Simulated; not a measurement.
# HfC: response to strain, part 2 of 2

HfC is deformed so: zz strain of -2 %. What stress and forces result, by LAPW, PAW and all-electron datasets made for the crystal?

DFT PBEsol; a database cell (COD). «Crystal datasets» are all-electron PAW datasets made for this crystal. Earlier steps stand in the parts before.

**5. Datasets made for this crystal**

input.yaml

```yaml
crystal:
  lattice:
    - [0.0, 2.325, 2.2785]
    - [2.325, 0.0, 2.2785]
    - [2.325, 2.325, 0.0]
  atoms:
    - { symbol: Hf, position: [0.5, 0.5, 0.5] }
    - { symbol: C, position: [0.0, 0.0, 0.0] }
kpoints:
  mp_grid: { grid: [15, 15, 15] }
scf:
  occupations: { method: fermi_dirac, width: 0.05 }
hamiltonian:
  xc: pbesol
  pseudopotentials: { kind: all_electron, datasets: crystal }
output:
  forces: true
  stress: true
  eigenvalues: true
  efg: { contact_densities: true }
```

On the command line:

```console
$ dft run input.yaml --threads 1 --pin off --max-ram 3072MiB --backend cpu --events-out ev --progress --plain --runs-dir out
```

Output:

```text
hamiltonian.pseudopotentials.datasets: crystal makes datasets for this crystal and solves the spheres of its atoms anew in each pass: cutoff 400.0 eV, the density's 1600.0 eV; for an error of 0.50 meV an atom under PBE, 1.0 meV for the cell; an energy difference from a run of another recipe may be off by several times the error for the cell, under r2SCAN by more, where some 0.1 meV an atom stays at smaller errors; C in spheres of 0.900 Å, 4 of its electrons in bands; Hf in spheres of 1.376 Å, 26 of its electrons in bands
Hf: output.efg is read without spin–orbit coupling, which moves field gradients at and beside such atoms by some per cent and up to a factor of two; PAW files take it under magnetization.noncollinear and magnetization.spin_orbit
Engine: dft
Pseudopotentials: kind: all_electron
Pseudopotential: Hf, paw, valence charge 26, recommended cutoff 400 eV (normal), Koelling and Harmon's equation, gaussian nucleus
Pseudopotential: C, paw, valence charge 4, recommended cutoff 400 eV (normal), Koelling and Harmon's equation, gaussian nucleus
Functional definition: PBEsol
  exchange = pbesol_x
  correlation = pbesol_c
Crystal: 2 atoms, lattice volume = 24.633 Å³
Basis set: ecut = 400 eV, 459 PW (Γ), exchange–correlation on 48×48×48 points (8 copies of the dense FFT grid, shifted against one another)
Bands: 19, of which v1, the nominal top of the filled ones, is band 15 counted from 1 (14 counted from 0)
Symmetry: 16 space group operations
Space group: I4/mmm (ITA 139), of the structure as read, at distance tolerance 2.9e-5 Å
k-points: 288 of 3375
Non-local potential: Hf, projectors of the file, l = 0: 2, l = 1: 2, l = 2: 1, l = 3: 2
Non-local potential: C, projectors of the file, l = 0: 1, l = 1: 1
PAW form: soft (Blöchl's): semilocal exchange-correlation on the pseudo side does not see the compensation charge
PAW one-centre angular grid: Hf, 590 points (default); XC on its mesh's 1825 points in the sphere
PAW one-centre angular grid: C, 110 points (default); XC on its mesh's 1935 points in the sphere
Initial density: superposition of atomic densities (neutral atoms: chi_scale 0, normalization atom)
Initial wavefunctions: pseudopotential atomic-orbital guess
Functional: x = pbesol(κ = 0.804, μ = 0.12345679012345678), c = pbesol(β = 0.046)
iter 1 solved again at ethr=2.65e-2 eV; its pass at ethr=1.00e-1 eV (dr2=7.94e0 eV) is discarded
SCF iter   1: F=—  HF=-411163.205474 eV  |F-HF|=—  |Δ(HF+E_count)|=         —  Δρ=1.44e-1  dr2=7.42e0  ethr=2.65e-2  ⟨swp⟩=2.0  Hψ=25457  notcnv=0
preconditioner: auto → Kerker (q_TF=auto, 2.819 Å⁻¹)  [metal: Δε(μ)=0.005 eV  Ē_g=17.690 eV  σ=0.050 eV  W_gap=0.02  n_scr=14 (ndim 8)  ℏωp=39.6 eV  f_vac=0.000  D(μ)=0.13/eV (n_scr^D=0)]
SCF iter   2: F=—  HF=-411161.767813 eV  |F-HF|=—  |Δ(HF+E_count)|=    1.44e0  Δρ=5.21e-2  dr2=9.99e-1  ethr=2.47e-2  ⟨swp⟩=3.0  Hψ=11999  notcnv=0  defer=2
iter 3 solved again at ethr=1.78e-4 eV; its pass at ethr=3.33e-3 eV (dr2=5.34e-2 eV) is discarded
SCF iter   3: F=—  HF=-411161.511530 eV  |F-HF|=—  |Δ(HF+E_count)|=   2.56e-1  Δρ=1.91e-2  dr2=5.32e-2  ethr=1.78e-4  ⟨swp⟩=2.2  Hψ=24664  notcnv=0  defer=22
SCF iter   4: F=—  HF=-411161.525634 eV  |F-HF|=—  |Δ(HF+E_count)|=   1.41e-2  Δρ=9.06e-3  dr2=9.35e-3  ethr=1.77e-4  ⟨swp⟩=3.1  Hψ=13036  notcnv=0  defer=2
SCF iter   5: F=—  HF=-411161.529707 eV  |F-HF|=—  |Δ(HF+E_count)|=   4.07e-3  Δρ=2.49e-3  dr2=7.99e-4  ethr=3.12e-5  ⟨swp⟩=3.0  Hψ=10783  notcnv=0
SCF iter   6: F=—  HF=-411161.529930 eV  |F-HF|=—  |Δ(HF+E_count)|=   2.23e-4  Δρ=1.01e-3  dr2=1.66e-4  ethr=2.66e-6  ⟨swp⟩=3.0  Hψ=14676  notcnv=0  defer=1
SCF iter   7: F=—  HF=-411161.529907 eV  |F-HF|=—  |Δ(HF+E_count)|=   2.24e-5  Δρ=3.49e-4  dr2=2.64e-5  ethr=5.55e-7  ⟨swp⟩=2.0  Hψ=11385  notcnv=0  defer=1
SCF iter   8: F=—  HF=-411161.529842 eV  |F-HF|=—  |Δ(HF+E_count)|=   6.52e-5  Δρ=8.07e-5  dr2=1.65e-6  ethr=8.81e-8  ⟨swp⟩=3.0  Hψ=11626  notcnv=0  defer=1
SCF iter   9: F=—  HF=-411161.529842 eV  |F-HF|=—  |Δ(HF+E_count)|=   2.16e-7  Δρ=1.96e-5  dr2=9.90e-8  ethr=5.51e-9  ⟨swp⟩=2.9  Hψ=10376  notcnv=0
SCF iter  10: F=-411161.529842 eV  HF=-411161.529842 eV  |F-HF|=2.50e-9  |Δ(HF+E_count)|=   1.71e-8  Δρ=4.44e-6  dr2=5.60e-9  ethr=3.30e-10  ⟨swp⟩=3.0  Hψ=10883  notcnv=0  defer=1
SCF 1 converged in 10 iterations: F = -411161.529843 eV  dr2 = 5.60e-9
  Residual-converged pass: ⟨swp⟩=2.9  Hψ=10183  notcnv=0  max |occ|·‖R‖ = 5.3e-6 eV (tolerance 5.3e-6 eV)  dr2=5.89e-9  dr2_onsite=3.23e-9  max |Δocc| = 4.6e-10
SCF converged after 10 iterations
Free energy (F): -411161.529843 eV
Harris-Foulkes:  -411161.529843 eV  (|F-HF|=2.50e-9)
Internal energy: -411161.527156 eV  (E = F + TS)
E sigma→0 (E₀):  -411161.528500 eV
Entropy (-TS):   -0.002688 eV (-1.344 meV/atom)
Past the cutoff: the bands carry plane waves up to 1.75 times it, of which those up to 1.5 times it add -0.000392 eV an atom, each by itself; the spheres take 0.000246 eV an atom off the energy for waves past 1.75 times it
By the cutoff:   a pressure is off by up to 0.008 GPa (1.2 times the spheres' own share and the shells' term, over an atom's volume, and 0.004 GPa: a bound that held against runs at twice the plane waves)
Past the cutoffs: a stress includes 0.0012 GPa for waves and charges beyond them, in addition to the slope of what the spheres take
In the spheres:  the bands' charges fall short by 8.9e-7 e at most (sound up to 1e-3)
Fermi energy:    20.771449 eV
--- Per-component energies (eV) ---
  The terms above E_closure are by the made datasets' own strengths, without shells solved beside the bands.
--- Forces (eV/Å), atoms counted from 1 ---
  atom   1  Hf     0.00000000     0.00000000    -0.00000000
  atom   2  C     -0.00000000     0.00000000     0.00000000
  max |Σ_I F_I| component: 2.37e-29 eV/Å
--- Stress (GPa, compression-positive) ---
       -4.505942       0.000000       0.000000
        0.000000      -4.505942       0.000000
        0.000000       0.000000       4.054181
  P = ⅓ Tr σ = -1.6526 GPa (-16.526 kbar)
--- PAW observables at the nuclei: V_zz in 10²¹ V/m², potentials from the cell's mean, atoms counted from 1 ---
  atom   1  Hf V_zz =    -7.479731   η = 0.0000   by run symmetry: allowed
            electrostatic potential = -14182.484671 V   contact ρ = 7515523.504524 e/Å³
  atom   2  C  V_zz =    -0.231553   η = 0.0000   by run symmetry: allowed
            electrostatic potential = -426.905510 V   contact ρ = 862.196001 e/Å³
--- Band table (eV; the first three rows and the last of 288) ---
  k-point 0: bands = ["-40.2040", "-8.6626", "-8.6626", "-8.6463", "8.3716", "9.8220", "9.8246", "9.8246", "9.8335", "9.9166", "9.9166", "9.9188", "21.8354", "21.8354", "21.9486", "22.0271", "22.0271"]
  k-point 1: bands = ["-40.2020", "-8.6927", "-8.6664", "-8.6532", "8.4852", "9.8237", "9.8270", "9.8275", "9.8361", "9.9141", "9.9149", "9.9179", "20.9805", "21.2007", "21.3124", "22.3143", "22.4124"]
  k-point 2: bands = ["-40.1965", "-8.7872", "-8.6770", "-8.6621", "8.8106", "9.8284", "9.8356", "9.8367", "9.8456", "9.9072", "9.9074", "9.9179", "19.8275", "20.3133", "20.4193", "22.7045", "22.7826"]
  k-point 287: bands = ["-40.1413", "-9.2902", "-8.9446", "-8.9263", "9.8462", "9.8508", "9.8562", "9.8810", "9.8870", "9.8939", "9.8968", "10.3854", "18.3235", "18.6889", "20.4822", "20.7606", "26.4598"]
```

Run time: 35 s. Hardware: 1 thread of Arm Neoverse V2, shared host; peak memory 0.85 GiB.

This run gives: pressure -1.65 GPa; no gap; Vzz Hf1 -7.48 (η = 0.00), C2 -0.23 (η = 0.00) (10²¹ V/m²).

**6. Side by side**

Stress (GPa, compression positive):

| method | xx | yy | zz | yz | xz | xy |
| --- | --- | --- | --- | --- | --- | --- |
| LAPW | -4.50 | -4.50 | 4.06 | 0.00 | 0.00 | 0.00 |
| PAW | -4.56 | -4.56 | 4.02 | 0.00 | 0.00 | 0.00 |
| crystal datasets | -4.51 | -4.51 | 4.05 | 0.00 | 0.00 | 0.00 |

| method | pressure (GPa) | Vzz Hf1 (10²¹ V/m²) | Vzz C2 (10²¹ V/m²) | SCF cycles, all passes |
| --- | --- | --- | --- | --- |
| LAPW | -1.65 | – | – | 10 |
| PAW | -1.70 | -7.46 | -0.23 | 7 |
| crystal datasets | -1.65 | -7.48 | -0.23 | 10 |

**7. Summary of results**

The summary covers parts 1 to 2.

| quantity | value |
| --- | --- |
| pressure | LAPW -1.65, PAW -1.70, crystal datasets -1.65 GPa |
| largest shear or deviatoric stress (LAPW) | 5.71 GPa |

What this shows: The largest part of the stress beyond the pressure is 5.71 GPa in size, in the zz component; the atoms are carried along and not relaxed. No run of the undeformed cell stands beside it, so the pressure holds what the given cell had before the change. PAW: stress within 0.05 GPa of LAPW. Crystal datasets: stress within 0.01 GPa of LAPW. Spin-orbit coupling is left out, though the cell holds Hf; in elements this heavy it can shift bands and gaps by tenths of an eV.
